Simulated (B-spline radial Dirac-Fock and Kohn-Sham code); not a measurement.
**An X-ray data sheet for U¹⁸⁺, step by step**

Wanted for U¹⁸⁺: its X-ray form factor and Compton profile and the binding energy of each subshell.

The numbers are computed with B-spline radial Dirac-Fock and Kohn-Sham code (version 2): a free atom or ion on a radial basis; each step names its model.

**1. What is computed**

U¹⁸⁺, configuration [Xe] 4f14 5d6.

* nuclear charge: 92
* electrons: 74
* mass number: 238
* nuclear rms radius: 5.8571 fm

**2. X-ray scattering functions**

Model: Dirac-Fock average of configuration, finite nucleus; form factor of the spherical density, Waller-Hartree incoherent function, impulse-approximation Compton profiles.

Recorded inputs:

```ini
task = scatter
Z = 92
charge = 18
configuration = 1s2 2s2 2p6 3s2 3p6 3d10 4s2 4p6 4d10 4f14 5s2 5p6 5d6
mass_number = 238
rms_radius = 5.8571  # fm
s = [0.0, 0.05, 0.1, 0.15, 0.2, 0.25, 0.3, 0.35, 0.4, 0.45, 0.5, 0.6, 0.7, 0.8, 0.9, 1.0, 1.1, 1.2, 1.4, 1.6, 1.8, 2.0, 2.5, 3.0, 3.5, 4.0, 5.0, 6.0]  # 1/A
pz = [0, 0.1, 0.14, 0.19, 0.27, 0.37, 0.51, 0.7, 0.97, 1.3, 1.9, 2.6, 3.6, 4.9, 6.8, 9.4, 13.0, 18.0, 25.0, 35.0, 48.0]  # a.u.
photon_energy = [1000, 2000, 5000, 10000, 20000, 30000, 100000, 1000000]  # eV
```

Results of the run (chosen fields of its result record, rounded):

```text
status: converged
form_factor [e]: [74.0, 73.748, 73.002, 71.794, 70.172, 68.202, 65.954, 63.506, 60.932, 58.302, 55.676, 50.626, 46.04, 42.008, 38.506, 35.452, 32.75, 30.324, 26.108, 22.623, 19.832, 17.686, 14.344, 12.289, 10.477, 8.8008, 6.3666, 5.1342]
incoherent: [5.3676e-11, 0.21224, 0.83122, 1.8073, 3.0684, 4.5334, 6.1241, 7.7758, 9.4413, 11.092, 12.712, 15.851, 18.853, 21.704, 24.363, 26.798, 29.002, 30.999, 34.525, 37.651, 40.516, 43.176, 48.998, 53.552, 56.918, 59.437, 63.042, 65.548]
compton_total [1/a.u.]: [4.8512, 4.8498, 4.8484, 4.8459, 4.8405, 4.8309, 4.8123, 4.777, 4.7051, 4.5803, 4.2465, 3.7299, 3.003, 2.3884, 1.8248, 1.1918, 0.69149, 0.37969, 0.18941, 0.08436, 0.036368]
shells: ["1s1/2", "2s1/2", "2p1/2", "2p3/2", "3s1/2", "3p1/2", "3p3/2", "3d3/2", "3d5/2", "4s1/2", "4p1/2", "4p3/2", "4d3/2", "4d5/2", "4f5/2", "4f7/2", "5s1/2", "5p1/2", "5p3/2", "5d3/2", "5d5/2"]
occupation: [2.0, 2.0, 2.0, 4.0, 2.0, 2.0, 4.0, 4.0, 6.0, 2.0, 2.0, 4.0, 4.0, 6.0, 6.0, 8.0, 2.0, 2.0, 4.0, 2.4, 3.6]
mean_momentum [a.u.]: [111.28, 39.554, 51.326, 41.329, 19.62, 23.341, 20.344, 24.452, 23.541, 10.497, 11.828, 10.598, 11.906, 11.534, 12.627, 12.447, 5.4354, 5.8946, 5.4023, 5.7096, 5.568]
r2 [bohr^2]: 13.739
r_inverse [1/bohr]: 772.9
r1 [bohr]: 24.644
coherent [b]: [3610.8, 3518.0, 2992.4, 2028.7, 1022.6, 608.23, 97.824, 1.4462]
incoherent_cross_section [b]: [0.18164, 0.69597, 3.4352, 8.5697, 16.124, 20.785, 28.868, 15.398]
radial_jk:
  5d: {"j0": [1.0, 0.98664, 0.94747, 0.88509, 0.80356, 0.70797, 0.60393, 0.49716, 0.3929, 0.29566, 0.20889, 0.0749, -0.0035842, -0.034524, -0.032707, -0.013684, 0.010061, 0.030538, 0.04969, 0.043417, 0.026516, 0.010713, -0.0028954, 0.0039189, 0.0096293, 0.0099329, 0.0040677, -0.0001483], "j2": [0.0, 0.0053301, 0.020807, 0.044952, 0.0755, 0.10967, 0.14445, 0.17696, 0.2047, 0.22575, 0.2389, 0.24036, 0.21293, 0.16713, 0.11524, 0.067423, 0.02996, 0.0051328, -0.011246, -0.0018373, 0.013082, 0.023017, 0.020397, 0.0063052, -0.00045724, -0.00043376, 0.0041911, 0.0055744], "j4": [0.0, 9.6428e-06, 0.00015119, 0.00074002, 0.0022314, 0.0051295, 0.0098861, 0.016808, 0.025988, 0.037272, 0.050263, 0.07883, 0.10571, 0.12519, 0.13371, 0.13059, 0.11767, 0.098205, 0.053787, 0.018691, 0.00022466, -0.0042676, 0.0082605, 0.015449, 0.011914, 0.0057577, -0.00028764, 0.00041432], "r2": 0.72911, "r4": 0.75067, "r6": 1.0111}
```

The scattering functions against s = sin θ / λ:

```
s (1/Å)  f (e)  f / N    S(s)
      0  74.00  1.000       0
  0.100  73.00  0.987  0.8312
  0.200  70.17  0.948   3.068
  0.300  65.95  0.891   6.124
  0.400  60.93  0.823   9.441
  0.500  55.68  0.752   12.71
  0.700  46.04  0.622   18.85
  0.900  38.51  0.520   24.36
   1.10  32.75  0.443   29.00
   1.40  26.11  0.353   34.53
   1.80  19.83  0.268   40.52
   2.50  14.34  0.194   49.00
   3.50  10.48  0.142   56.92
   5.00  6.367  0.086   63.04
```

**3. Core and valence levels**

Model: Dirac-Fock average of configuration, Delta-SCF, finite nucleus, first-order Breit with its frequency dependence, self-energy and vacuum polarisation.

The run's settings:

```ini
task = binding
```

Results of the run (chosen fields of its result record, rounded):

```text
status: converged
shells: ["K", "L1", "L2", "L3", "M1", "M2", "M3", "M4", "M5", "N1", "N2", "N3", "N4", "N5", "N6", "N7", "O1", "O2", "O3", "O4,5"]
total_energy_parts [Ha]: [-27947.8635, 41.9579933, -4.42095283, -1.00414582, 33.8685886, -7.9881198]
koopmans [eV]: [116807.0, 22301.1, 21491.7, 17659.9, 5982.76, 5615.68, 4723.1, 4144.18, 3964.42, 1832.2, 1665.48, 1428.91, 1161.86, 1117.92, 766.84, 755.487, 676.563, 606.315, 545.525, 435.363]
dirac_coulomb [eV]: [116712.0, 22247.6, 21432.4, 17606.6, 5955.93, 5587.3, 4697.96, 4115.4, 3936.73, 1823.4, 1656.52, 1421.51, 1154.09, 1110.62, 758.817, 747.709, 675.156, 604.96, 544.484, 434.535]
gaunt [eV]: [-531.238, -64.5971, -108.946, -69.131, -12.8542, -21.6755, -13.3111, -9.74824, -6.86491, -3.05185, -5.17599, -2.91029, -1.70716, -1.01951, -0.0468518, 0.265023, -0.79027, -1.26213, -0.698125, -0.242067]
retardation [eV]: [39.0987, 6.02038, 10.8255, 10.9126, 1.27, 2.14835, 2.16241, 1.05382, 1.01462, 0.328813, 0.540285, 0.516227, 0.187798, 0.181056, -0.0429297, -0.0422025, 0.0877728, 0.133326, 0.13295, 0.0429351]
breit_frequency [eV]: [12.2471, -1.00735, -0.393258, 5.52282, -0.27079, -0.435738, 1.17426, -0.0929105, 0.0335375, -0.0811786, -0.13842, 0.301755, -0.0371693, -0.0031492, -0.0268909, -0.0213911, -0.0234065, -0.0387847, 0.0767318, -0.00554146]
self_energy [eV]: [-341.263, -55.7629, -4.86007, -5.10963, -13.1126, -1.48103, -1.35895, 0.827832, 0.369555, -3.50091, -0.333318, -0.305968, 0.2414, 0.130185, 0.210817, 0.167751, -0.921656, -0.073892, -0.067041, 0.0493381]
vacuum_polarisation [eV]: [85.145, 13.4023, 1.5614, -0.39889, 3.13676, 0.404697, -0.121629, -0.138124, -0.128554, 0.843945, 0.102892, -0.0404282, -0.0418217, -0.0392026, -0.0307857, -0.0299197, 0.223219, 0.0250645, -0.012609, -0.0108285]
binding [eV]: [115976.0, 22145.7, 21330.6, 17548.4, 5934.1, 5566.26, 4686.5, 4107.31, 3931.15, 1817.93, 1651.52, 1419.07, 1152.73, 1109.87, 758.88, 748.048, 673.731, 603.744, 543.916, 434.369]
mean_radius [bohr]: [0.0136583, 0.056526, 0.0458305, 0.0560164, 0.147004, 0.138235, 0.156471, 0.135145, 0.140541, 0.319327, 0.317797, 0.352392, 0.349458, 0.360002, 0.348008, 0.353145, 0.655491, 0.676041, 0.738489, 0.813757]
```

total_energy_parts: Dirac-Coulomb, Gaunt, retardation, frequency dependence, self-energy, vacuum polarisation. 

The binding energies by parts, in eV; the parts add up.

```
level        -ε  relaxation    Breit      QED   binding
   1s  116806.9      -95.22  -479.89  -256.12  115975.7
   2s   22301.1      -53.52   -59.58   -42.36   22145.7
2p1/2   21491.7      -59.30   -98.51    -3.30   21330.6
2p3/2   17659.9      -53.28   -52.70    -5.51   17548.4
   3s    5982.8      -26.83   -11.85    -9.98    5934.1
3p1/2    5615.7      -28.39   -19.96    -1.08    5566.3
3p3/2    4723.1      -25.14    -9.97    -1.48    4686.5
3d3/2    4144.2      -28.78    -8.79     0.69    4107.3
3d5/2    3964.4      -27.69    -5.82     0.24    3931.2
   4s    1832.2       -8.80    -2.80    -2.66    1817.9
4p1/2    1665.5       -8.96    -4.77    -0.23    1651.5
4p3/2    1428.9       -7.41    -2.09    -0.35    1419.1
4d3/2    1161.9       -7.77    -1.56     0.20    1152.7
4d5/2    1117.9       -7.30    -0.84     0.09    1109.9
4f5/2     766.8       -8.02    -0.12     0.18     758.9
4f7/2     755.5       -7.78     0.20     0.14     748.0
   5s     676.6       -1.41    -0.73    -0.70     673.7
5p1/2     606.3       -1.35    -1.17    -0.05     603.7
5p3/2     545.5       -1.04    -0.49    -0.08     543.9
   5d     435.4       -0.83    -0.20     0.04     434.4
```

**4. Outcome**

```
                             quantity         value
     rms radius of the electron cloud    0.431 bohr
                form factor halves at      0.95 1/Å
              Compton profile at zero  4.851 1/a.u.
         deepest level listed, K (1s)   115975.7 eV
               least bound, O4,5 (5d)      434.4 eV
ionisation energy, NIST (theoretical)    431.000 eV
```

**Reading.** f falls from 74 to half of that at s = 0.95 1/Å. Incoherent scattering outweighs coherent from 1000 keV on, among the energies asked. The K (1s) level lies 95.2 eV under Koopmans' value by relaxation alone; Breit gives -479.89 and QED -256.12 eV. NIST's ionisation energy differs by -3.37 eV from the least binding energy; the calculation averages open shells over their j components and terms. The Hartree-Fock and Dirac-Fock values hold no electron correlation.
